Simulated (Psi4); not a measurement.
# CH2Br2 (dibromomethane): wB97M-V/def2-SVPD

Aim: the vertical electron affinity of CH2Br2 (dibromomethane) at wB97M-V/def2-SVPD, from 2 runs. The job is set up through a Python script.

Program for the calculation: Psi4 1.11.

**Experimental background.**

From NIST CCCBDB, for the gas: dipole moment 1.43 D.

The results are compared with them further down.

## 1. The structure to begin with

CH2Br2 has 5 atoms, charge 0, and is taken as a singlet. SMILES: `BrCBr`. The shape is that of a PBE0-D4/def2-TZVP optimisation.

Bond lengths: Br1–C2 1.922 Å, C2–Br3 1.922 Å, C2–H4 1.084 Å, C2–H5 1.084 Å. Angles: Br1–C2–Br3 113.8°, Br1–C2–H4 107.8°, Br1–C2–H5 107.8°, Br3–C2–H4 107.8°, Br3–C2–H5 107.8°, H4–C2–H5 112.1°.

## 2. The energy at wB97M-V/def2-SVPD

File calc.py:

```python
import psi4

psi4.set_memory('1600 MB')
psi4.set_num_threads(1)
psi4.core.set_output_file('ch2br2.out', False)

geom = psi4.geometry("""
Br    -0.582370    -0.873340     1.500320
C     -0.105050     0.124070    -0.071970
Br     1.613500    -0.344140    -0.794330
H     -0.075830     1.173320     0.198040
H     -0.850250    -0.079900    -0.832070
units angstrom
symmetry c1
no_reorient
no_com
""")

psi4.set_options({
    'basis': 'def2-SVPD',
    'puream': True,
    'e_convergence': 1e-09,
    'd_convergence': 1e-08,
    'scf_type': 'pk',
    'dft_radial_points': 99,
    'dft_spherical_points': 590,
})

e = psi4.energy("wb97m-v")
print(f'total energy {e:.8f} hartree = {e * 27.211386:.5f} eV')
```

Launch:

```bash
$ python calc.py
```

ch2br2.out, shortened:

```text
[...]
  Running in c1 symmetry.
[...]
  Nuclear repulsion =  353.005280586444883
[...]
  Multiplicity = 1
[...]
  Nalpha       = 39
  Nbeta        = 39
[...]
    Number of basis functions: 118
[...]
   @RKS iter   1: -5186.17788756014397   -2.64809e+00   1.51194e-02 DIIS/ADIIS
[...]
   @RKS iter  11: -5186.66096195578484   -1.81899e-12   2.54785e-09 DIIS
[...]
    Orbital Energies [Eh]
    ---------------------
    Doubly Occupied:
       1A   -483.468818     2A   -483.468800     3A    -62.800855
       4A    -62.800842     5A    -56.506316     6A    -56.506302
       7A    -56.502817     8A    -56.502808     9A    -56.502720
      10A    -56.502711    11A    -10.474360    12A     -8.907909
      13A     -8.907898    14A     -6.698619    15A     -6.698610
      16A     -6.685086    17A     -6.685078    18A     -6.684702
      19A     -6.684694    20A     -2.779432    21A     -2.779422
      22A     -2.775646    23A     -2.775638    24A     -2.775347
      25A     -2.775338    26A     -2.764862    27A     -2.764861
      28A     -2.764852    29A     -2.764852    30A     -0.982369
      31A     -0.905510    32A     -0.773244    33A     -0.598256
      34A     -0.543386    35A     -0.518304    36A     -0.407253
[...]
  @RKS Final Energy: -5186.66096195578484
   => Energetics <=
    Nuclear Repulsion Energy =            353.0052805864448828
    One-Electron Energy =               -7919.6206110931052535
    Two-Electron Energy =                2529.9098640642660030
    DFT Exchange-Correlation Energy =    -150.2780852470685318
    Empirical Dispersion Energy =           0.0000000000000000
    VV10 Nonlocal Energy =                  0.3225897336779215
    Total Energy =                      -5186.6609619557848418
[...]
 Multipole Moments:
 ------------------------------------------------------------------------------------
     Multipole            Electronic (a.u.)      Nuclear  (a.u.)        Total (a.u.)
 ------------------------------------------------------------------------------------
 L = 1.  Multiply by 2.5417464519 to convert [e a0] to [Debye]
 Dipole X            :        -65.5970719           65.2582335           -0.3388384
 Dipole Y            :         77.4517911          -77.0516175            0.4001737
 Dipole Z            :        -44.9124207           44.6803066           -0.2321141
 Magnitude           :                                                    0.5734347
[...]
```

Standard output:

```text
total energy -5186.66096196 hartree = -141136.23349 eV
```

Wall time 50 s (1 thread of Intel Xeon 6975P-C (Granite Rapids), shared host); peak memory 0.9 GiB.

## 3. The doublet anion at the same level

calc.py, as its differences from that of step 2:

```diff
@@ -6,3 +6,4 @@
 
-geom = psi4.geometry("""
+mol = psi4.geometry("""
+-1 2
 Br    -0.582370    -0.873340     1.500320
@@ -12,3 +13,2 @@
 H     -0.850250    -0.079900    -0.832070
-units angstrom
 symmetry c1
@@ -20,2 +20,3 @@
     'basis': 'def2-SVPD',
+    'reference': 'uks',
     'puream': True,
@@ -26,5 +27,6 @@
     'dft_spherical_points': 590,
+    'maxiter': 100,
 })
 
-e = psi4.energy("wb97m-v")
-print(f'total energy {e:.8f} hartree = {e * 27.211386:.5f} eV')
+e_tot, wfn = psi4.energy("wb97m-v", return_wfn=True)
+print(f'wb97m-v energy: {e_tot:.10f} Eh')
```

Launch:

```bash
$ python calc.py
```

ch2br2.out, shortened:

```text
[...]
  Running in c1 symmetry.
[...]
  Nuclear repulsion =  353.005280586444883
[...]
  Multiplicity = 2
[...]
  Nalpha       = 40
  Nbeta        = 39
[...]
    Number of basis functions: 118
[...]
   @UKS iter   1: -5186.02504163105823   -2.49525e+00   1.56605e-02 ADIIS/DIIS
[...]
   @UKS iter  17: -5186.63343364897992   -1.27329e-11   4.08963e-09 DIIS
[...]
   @S^2 Observed:                7.535859040E-01
[...]
  @UKS Final Energy: -5186.63343364897992
   => Energetics <=
    Nuclear Repulsion Energy =            353.0052805864448828
    One-Electron Energy =               -7935.4746234055874083
    Two-Electron Energy =                2545.8978000988931853
    DFT Exchange-Correlation Energy =    -150.3862582421331240
    Empirical Dispersion Energy =           0.0000000000000000
    VV10 Nonlocal Energy =                  0.3243673134030488
    Total Energy =                      -5186.6334336489790076
[...]
 Multipole Moments:
 ------------------------------------------------------------------------------------
     Multipole            Electronic (a.u.)      Nuclear  (a.u.)        Total (a.u.)
 ------------------------------------------------------------------------------------
 L = 1.  Multiply by 2.5417464519 to convert [e a0] to [Debye]
 Dipole X            :        -66.3077818           65.2582335           -1.0495482
 Dipole Y            :         78.2916937          -77.0516175            1.2400763
 Dipole Z            :        -45.3999403           44.6803066           -0.7196337
 Magnitude           :                                                    1.7768549
[...]
```

The script printed:

```text
wb97m-v energy: -5186.6334336490 Eh
```

Run time: 89 s. Hardware: 1 thread of Intel Xeon 6975P-C (Granite Rapids), shared host; peak memory 0.9 GiB.

## 4. Outcome

Level: wB97M-V/def2-SVPD.

| quantity | value |
| --- | --- |
| singlet CH2Br2: total energy | -5186.66096 Eh |
| singlet CH2Br2: dipole moment | 1.46 D |
| singlet CH2Br2: HOMO energy | -10.45 eV |
| singlet CH2Br2: LUMO energy | 0.60 eV |
| singlet CH2Br2: HOMO–LUMO gap | 11.05 eV |
| doublet anion: total energy | -5186.63343 Eh |
| doublet anion: HOMO energy (highest over α and β) | 0.76 eV |
| doublet anion: LUMO energy (lowest over α and β) | 4.86 eV |
| doublet anion: ⟨S²⟩ | 0.754 |
| vertical electron affinity (to the doublet anion) | -0.749 eV |

In words: The anion lies 0.75 eV (17.3 kcal/mol) above the neutral: the electron isn't bound at this level, and such a value depends on the basis. At wB97M-V/def2-SVPD: Experiment gives 1.43 D for the dipole moment (NIST CCCBDB), so the computed value is 0.03 D (1.9 %) too high. The HOMO (doublet anion) lies at positive energy, 0.76 eV; only total energies tell whether the electron is bound.
